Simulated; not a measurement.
**GeO (triplet): wB97M-V, B2PLYP over vertical spin and charge gaps, def2-QZVPP**

Aim: run GeO (triplet) with these functionals over vertical spin and charge gaps, and hold them against the top wave-function level at the same points.

The runs use an electronic-structure code, Gaussian basis; def2-QZVPP, all electrons in the functionals, frozen cores in the correlation of double hybrids and RPA.

To be run: wB97M-V, B2PLYP, at charge 0, triplet; charge 0, singlet; charge 0, quintet; charge 1, doublet; charge 1, quartet.

10 further runs of the same task are left out: 10 set aside as unsound or not needed.

### Step 1. The system

The geometry is a PBE0/def2-TZVP stationary point (not a proven minimum). No spin-orbit coupling is included. The filled d shell of Ge may be among the frozen orbitals whatever the setting's name suggests; the logs give the count.

2 atoms, charge 0, spin multiplicity 3.

Atoms are counted from 1 here; the program's logs count them from 0.

Bond lengths: Ge1–O2 1.850 Å.

No dispersion term is added; wB97M-V holds VV10 nonlocal correlation.

The geometry shown and the zero of energy belong to the point charge 0, triplet. The yardstick, RCCSD(T), and other wave-function levels (R restricted, U unrestricted, valence and pair active spaces) come from earlier runs.

### Step 2. wB97M-V, charge 0, triplet

File in.yaml:

```yaml
crystal:
  periodic: [false, false, false]
  atoms:
    - {symbol: Ge, position_ang: [0.000000, 0.000000, 0.000000]}
    - {symbol: O, position_ang: [0.000000, 0.000000, 1.850446]}
basis:
  gaussian: {orbitals: "def2-QZVPP.json"}
magnetization: {spin_polarized: true, initial_magnetization: 2}
hamiltonian: {xc: {name: wB97M-V}}
output: {orbitals: {seedname: orbitals}}
```

The run is started by

```sh
dft run in.yaml --threads 2 --pin off --events-out ev --progress --plain --max-ram 24576MiB --backend cuda --devices 0, --max-vram 18GiB
```

What it wrote:

```text
Functional definition: wB97M-V
  name "wB97M-V"
  cite "Mardirossian & Head-Gordon, J. Chem. Phys. 144, 214110 (2016) doi:10.1063/1.4952647"
  cite "Becke, J. Chem. Phys. 107, 8554 (1997) doi:10.1063/1.475007"
  cite "Vydrov & Van Voorhis, J. Chem. Phys. 133, 244103 (2010) doi:10.1063/1.3521275"
  # Of w^i u^j: cxij and so on, Table III.
  parameter omega = 0.3/bohr
  parameter cx = 0.15
  parameter cx01 = 1.007
  parameter cx10 = 0.259
  parameter css00 = 0.443
  parameter css04 = -1.437
  parameter css10 = -4.535
  parameter css20 = -3.390
  parameter css43 = 4.278
  parameter cos00 = 1.000
  parameter cos10 = 1.358
  parameter cos20 = 2.924
  parameter cos21 = -8.812
  parameter cos60 = -1.390
  parameter cos61 = 9.142
  parameter b = 6.0
  parameter c = 0.01
  gx(w, u) = 1 - cx + cx01*u + cx10*w
  gss(w, u) = css00 + css04*u^4 + css10*w + css20*w^2 + css43*w^4*u^3
  gos(w, u) = cos00 + cos10*w + (cos20 + cos21*u)*w^2 + (cos60 + cos61*u)*w^6
  exchange = spin_sum(e_x_unif_sr(omega)*gx(b97_w, b97_u_x)) + cx*exact_x_sr(omega) + exact_x_lr(omega)
  correlation = spin_sum(e_c_pw_mod_same_spin*gss(b97_w, b97_u_same))
      + integral(e_c_pw_mod_opposite_spin*gos(b97_w_opposite, b97_u_opposite)) + vv10(b, c)
714 factors; their error is unknown
120 factors; integrals over basis functions are off by at most 5.8e-5 eV
mean field evaluation 1: about -58553.7234 eV, gradient 3.8e1 eV
mean field evaluation 2: about -58520.4880 eV, gradient 9.5e1 eV
mean field evaluation 4: about -58559.7171 eV, gradient 2.7e0 eV
mean field evaluation 8: about -58559.7767 eV, gradient 9.4e-2 eV
mean field evaluation 16: about -58559.8593 eV, gradient 5.8e-4 eV
mean field evaluation 32: about -58560.5098 eV, gradient 1.4e-1 eV
mean field -58560.50944225 eV, -2152.0590282637 hartree, gradient 5.2e-6 eV, S^2 2.008162; 4 other end points of the search recorded, 0 dependent functions left out
reference -58560.50947487 eV, -2152.0590294625 hartree; 21, 19 occupied and 125, 127 virtual orbitals, 714 factors
Total energy: -58560.50947487 eV, -2152.0590294625 hartree
```

Run time: 14 s. Hardware: 1 × H100 (card shared with other runs) with 2 threads of AMD EPYC 7R13, shared host; peak host memory 0.83 GiB.

From the report: ⟨S²⟩ of the determinant 2.008 (pure triplet: 2.00).

### Step 3. wB97M-V, charge 0, singlet

in.yaml, as its differences from that of step 2:

```diff
@@ -7,3 +7,3 @@
   gaussian: {orbitals: "def2-QZVPP.json"}
-magnetization: {spin_polarized: true, initial_magnetization: 2}
+magnetization: {spin_polarized: true, initial_magnetization: 0}
 hamiltonian: {xc: {name: wB97M-V}}
```

The command is unchanged.

What it wrote:

```text
Functional definition: wB97M-V
  name "wB97M-V"
  cite "Mardirossian & Head-Gordon, J. Chem. Phys. 144, 214110 (2016) doi:10.1063/1.4952647"
  cite "Becke, J. Chem. Phys. 107, 8554 (1997) doi:10.1063/1.475007"
  cite "Vydrov & Van Voorhis, J. Chem. Phys. 133, 244103 (2010) doi:10.1063/1.3521275"
  # Of w^i u^j: cxij and so on, Table III.
  parameter omega = 0.3/bohr
  parameter cx = 0.15
  parameter cx01 = 1.007
  parameter cx10 = 0.259
  parameter css00 = 0.443
  parameter css04 = -1.437
  parameter css10 = -4.535
  parameter css20 = -3.390
  parameter css43 = 4.278
  parameter cos00 = 1.000
  parameter cos10 = 1.358
  parameter cos20 = 2.924
  parameter cos21 = -8.812
  parameter cos60 = -1.390
  parameter cos61 = 9.142
  parameter b = 6.0
  parameter c = 0.01
  gx(w, u) = 1 - cx + cx01*u + cx10*w
  gss(w, u) = css00 + css04*u^4 + css10*w + css20*w^2 + css43*w^4*u^3
  gos(w, u) = cos00 + cos10*w + (cos20 + cos21*u)*w^2 + (cos60 + cos61*u)*w^6
  exchange = spin_sum(e_x_unif_sr(omega)*gx(b97_w, b97_u_x)) + cx*exact_x_sr(omega) + exact_x_lr(omega)
  correlation = spin_sum(e_c_pw_mod_same_spin*gss(b97_w, b97_u_same))
      + integral(e_c_pw_mod_opposite_spin*gos(b97_w_opposite, b97_u_opposite)) + vv10(b, c)
714 factors; their error is unknown
120 factors; integrals over basis functions are off by at most 5.8e-5 eV
mean field evaluation 1: about -58551.6440 eV, gradient 5.1e1 eV
mean field evaluation 2: about -58444.3442 eV, gradient 1.4e2 eV
mean field evaluation 4: about -58562.7475 eV, gradient 3.1e0 eV
mean field evaluation 8: about -58562.7805 eV, gradient 1.9e-1 eV
mean field evaluation 16: about -58562.8633 eV, gradient 2.9e-5 eV
mean field -58562.86333511 eV, -2152.1455322307 hartree, gradient 2.9e-5 eV, S^2 0.000000; 1 other end points of the search recorded, 0 dependent functions left out
reference -58562.86336953 eV, -2152.1455334957 hartree; 20, 20 occupied and 126, 126 virtual orbitals, 714 factors
Total energy: -58562.86336953 eV, -2152.1455334957 hartree
```

Wall time 5.5 s (1 × H100 (card shared with other runs) with 2 threads of AMD EPYC 7R13, shared host); peak host memory 0.81 GiB.

From the report: ⟨S²⟩ of the determinant 0.000 (pure singlet: 0.00).

From charge 0, triplet: -2.354 eV.

### Step 4. wB97M-V, charge 0, quintet

in.yaml, as its differences from that of step 3:

```diff
@@ -7,3 +7,3 @@
   gaussian: {orbitals: "def2-QZVPP.json"}
-magnetization: {spin_polarized: true, initial_magnetization: 0}
+magnetization: {spin_polarized: true, initial_magnetization: 4}
 hamiltonian: {xc: {name: wB97M-V}}
```

Same command.

What it wrote:

```text
Functional definition: wB97M-V
  name "wB97M-V"
  cite "Mardirossian & Head-Gordon, J. Chem. Phys. 144, 214110 (2016) doi:10.1063/1.4952647"
  cite "Becke, J. Chem. Phys. 107, 8554 (1997) doi:10.1063/1.475007"
  cite "Vydrov & Van Voorhis, J. Chem. Phys. 133, 244103 (2010) doi:10.1063/1.3521275"
  # Of w^i u^j: cxij and so on, Table III.
  parameter omega = 0.3/bohr
  parameter cx = 0.15
  parameter cx01 = 1.007
  parameter cx10 = 0.259
  parameter css00 = 0.443
  parameter css04 = -1.437
  parameter css10 = -4.535
  parameter css20 = -3.390
  parameter css43 = 4.278
  parameter cos00 = 1.000
  parameter cos10 = 1.358
  parameter cos20 = 2.924
  parameter cos21 = -8.812
  parameter cos60 = -1.390
  parameter cos61 = 9.142
  parameter b = 6.0
  parameter c = 0.01
  gx(w, u) = 1 - cx + cx01*u + cx10*w
  gss(w, u) = css00 + css04*u^4 + css10*w + css20*w^2 + css43*w^4*u^3
  gos(w, u) = cos00 + cos10*w + (cos20 + cos21*u)*w^2 + (cos60 + cos61*u)*w^6
  exchange = spin_sum(e_x_unif_sr(omega)*gx(b97_w, b97_u_x)) + cx*exact_x_sr(omega) + exact_x_lr(omega)
  correlation = spin_sum(e_c_pw_mod_same_spin*gss(b97_w, b97_u_same))
      + integral(e_c_pw_mod_opposite_spin*gos(b97_w_opposite, b97_u_opposite)) + vv10(b, c)
714 factors; their error is unknown
120 factors; integrals over basis functions are off by at most 5.8e-5 eV
mean field evaluation 1: about -58556.3509 eV, gradient 1.0e1 eV
mean field evaluation 2: about -58556.6187 eV, gradient 8.2e0 eV
mean field evaluation 4: about -58556.7905 eV, gradient 6.5e-1 eV
mean field evaluation 8: about -58556.8899 eV, gradient 2.2e-1 eV
mean field evaluation 16: about -58556.8900 eV, gradient 2.0e-5 eV
mean field -58556.88997478 eV, -2151.9260152877 hartree, gradient 2.0e-5 eV, S^2 6.012121; 1 other end points of the search recorded, 0 dependent functions left out
reference -58556.89000627 eV, -2151.9260164447 hartree; 22, 18 occupied and 124, 128 virtual orbitals, 714 factors
Total energy: -58556.89000627 eV, -2151.9260164447 hartree
```

Wall time 3.9 s (1 × H100 (card shared with other runs) with 2 threads of AMD EPYC 7R13, shared host); peak host memory 0.8 GiB.

From the report: ⟨S²⟩ of the determinant 6.012 (pure quintet: 6.00).

From charge 0, triplet: +3.619 eV.

### Step 5. wB97M-V, charge 1, doublet

in.yaml, as its differences from that of step 4:

```diff
@@ -7,3 +7,4 @@
   gaussian: {orbitals: "def2-QZVPP.json"}
-magnetization: {spin_polarized: true, initial_magnetization: 4}
+total_charge: 1
+magnetization: {spin_polarized: true, initial_magnetization: 1}
 hamiltonian: {xc: {name: wB97M-V}}
```

The command is unchanged.

What it wrote:

```text
Functional definition: wB97M-V
  name "wB97M-V"
  cite "Mardirossian & Head-Gordon, J. Chem. Phys. 144, 214110 (2016) doi:10.1063/1.4952647"
  cite "Becke, J. Chem. Phys. 107, 8554 (1997) doi:10.1063/1.475007"
  cite "Vydrov & Van Voorhis, J. Chem. Phys. 133, 244103 (2010) doi:10.1063/1.3521275"
  # Of w^i u^j: cxij and so on, Table III.
  parameter omega = 0.3/bohr
  parameter cx = 0.15
  parameter cx01 = 1.007
  parameter cx10 = 0.259
  parameter css00 = 0.443
  parameter css04 = -1.437
  parameter css10 = -4.535
  parameter css20 = -3.390
  parameter css43 = 4.278
  parameter cos00 = 1.000
  parameter cos10 = 1.358
  parameter cos20 = 2.924
  parameter cos21 = -8.812
  parameter cos60 = -1.390
  parameter cos61 = 9.142
  parameter b = 6.0
  parameter c = 0.01
  gx(w, u) = 1 - cx + cx01*u + cx10*w
  gss(w, u) = css00 + css04*u^4 + css10*w + css20*w^2 + css43*w^4*u^3
  gos(w, u) = cos00 + cos10*w + (cos20 + cos21*u)*w^2 + (cos60 + cos61*u)*w^6
  exchange = spin_sum(e_x_unif_sr(omega)*gx(b97_w, b97_u_x)) + cx*exact_x_sr(omega) + exact_x_lr(omega)
  correlation = spin_sum(e_c_pw_mod_same_spin*gss(b97_w, b97_u_same))
      + integral(e_c_pw_mod_opposite_spin*gos(b97_w_opposite, b97_u_opposite)) + vv10(b, c)
714 factors; their error is unknown
120 factors; integrals over basis functions are off by at most 5.8e-5 eV
mean field evaluation 1: about -58520.9222 eV, gradient 8.6e1 eV
mean field evaluation 2: about -58324.5673 eV, gradient 1.6e2 eV
mean field evaluation 4: about -58551.1681 eV, gradient 1.4e1 eV
mean field evaluation 8: about -58552.1915 eV, gradient 3.7e-1 eV
mean field evaluation 16: about -58552.2775 eV, gradient 5.8e-3 eV
mean field evaluation 32: about -58552.9734 eV, gradient 3.5e-3 eV
mean field -58552.97336947 eV, -2151.7820826971 hartree, gradient 5.5e-6 eV, S^2 0.757714; 3 other end points of the search recorded, 0 dependent functions left out
reference -58552.97340560 eV, -2151.7820840248 hartree; 20, 19 occupied and 126, 127 virtual orbitals, 714 factors
Total energy: -58552.97340560 eV, -2151.7820840248 hartree
```

Wall time 15 s (1 × H100 (card shared with other runs) with 2 threads of AMD EPYC 7R13, shared host); peak host memory 0.83 GiB.

From the report: ⟨S²⟩ of the determinant 0.758 (pure doublet: 0.75).

From charge 0, triplet: +7.536 eV.

### Step 6. wB97M-V, charge 1, quartet

in.yaml, as its differences from that of step 5:

```diff
@@ -8,3 +8,3 @@
 total_charge: 1
-magnetization: {spin_polarized: true, initial_magnetization: 1}
+magnetization: {spin_polarized: true, initial_magnetization: 3}
 hamiltonian: {xc: {name: wB97M-V}}
```

The command is unchanged.

What it wrote:

```text
Functional definition: wB97M-V
  name "wB97M-V"
  cite "Mardirossian & Head-Gordon, J. Chem. Phys. 144, 214110 (2016) doi:10.1063/1.4952647"
  cite "Becke, J. Chem. Phys. 107, 8554 (1997) doi:10.1063/1.475007"
  cite "Vydrov & Van Voorhis, J. Chem. Phys. 133, 244103 (2010) doi:10.1063/1.3521275"
  # Of w^i u^j: cxij and so on, Table III.
  parameter omega = 0.3/bohr
  parameter cx = 0.15
  parameter cx01 = 1.007
  parameter cx10 = 0.259
  parameter css00 = 0.443
  parameter css04 = -1.437
  parameter css10 = -4.535
  parameter css20 = -3.390
  parameter css43 = 4.278
  parameter cos00 = 1.000
  parameter cos10 = 1.358
  parameter cos20 = 2.924
  parameter cos21 = -8.812
  parameter cos60 = -1.390
  parameter cos61 = 9.142
  parameter b = 6.0
  parameter c = 0.01
  gx(w, u) = 1 - cx + cx01*u + cx10*w
  gss(w, u) = css00 + css04*u^4 + css10*w + css20*w^2 + css43*w^4*u^3
  gos(w, u) = cos00 + cos10*w + (cos20 + cos21*u)*w^2 + (cos60 + cos61*u)*w^6
  exchange = spin_sum(e_x_unif_sr(omega)*gx(b97_w, b97_u_x)) + cx*exact_x_sr(omega) + exact_x_lr(omega)
  correlation = spin_sum(e_c_pw_mod_same_spin*gss(b97_w, b97_u_same))
      + integral(e_c_pw_mod_opposite_spin*gos(b97_w_opposite, b97_u_opposite)) + vv10(b, c)
714 factors; their error is unknown
120 factors; integrals over basis functions are off by at most 5.8e-5 eV
mean field evaluation 1: about -58538.5605 eV, gradient 5.1e1 eV
mean field evaluation 2: about -58510.7797 eV, gradient 9.3e1 eV
mean field evaluation 4: about -58548.8314 eV, gradient 4.0e0 eV
mean field evaluation 8: about -58548.9365 eV, gradient 1.3e-1 eV
mean field evaluation 16: about -58549.0189 eV, gradient 3.1e-4 eV
mean field evaluation 32: about -58549.2113 eV, gradient 2.7e-5 eV
mean field -58549.21131202 eV, -2151.6438296359 hartree, gradient 6.6e-6 eV, S^2 3.766727; 4 other end points of the search recorded, 0 dependent functions left out
reference -58549.21134833 eV, -2151.6438309702 hartree; 21, 18 occupied and 125, 128 virtual orbitals, 714 factors
Total energy: -58549.21134833 eV, -2151.6438309702 hartree
```

It took 20 s on 1 × H100 (card shared with other runs) with 2 threads of AMD EPYC 7R13, shared host; peak host memory 0.82 GiB.

From the report: ⟨S²⟩ of the determinant 3.767 (pure quartet: 3.75).

From charge 0, triplet: +11.298 eV.

(Part 1 of 2 ends here.)
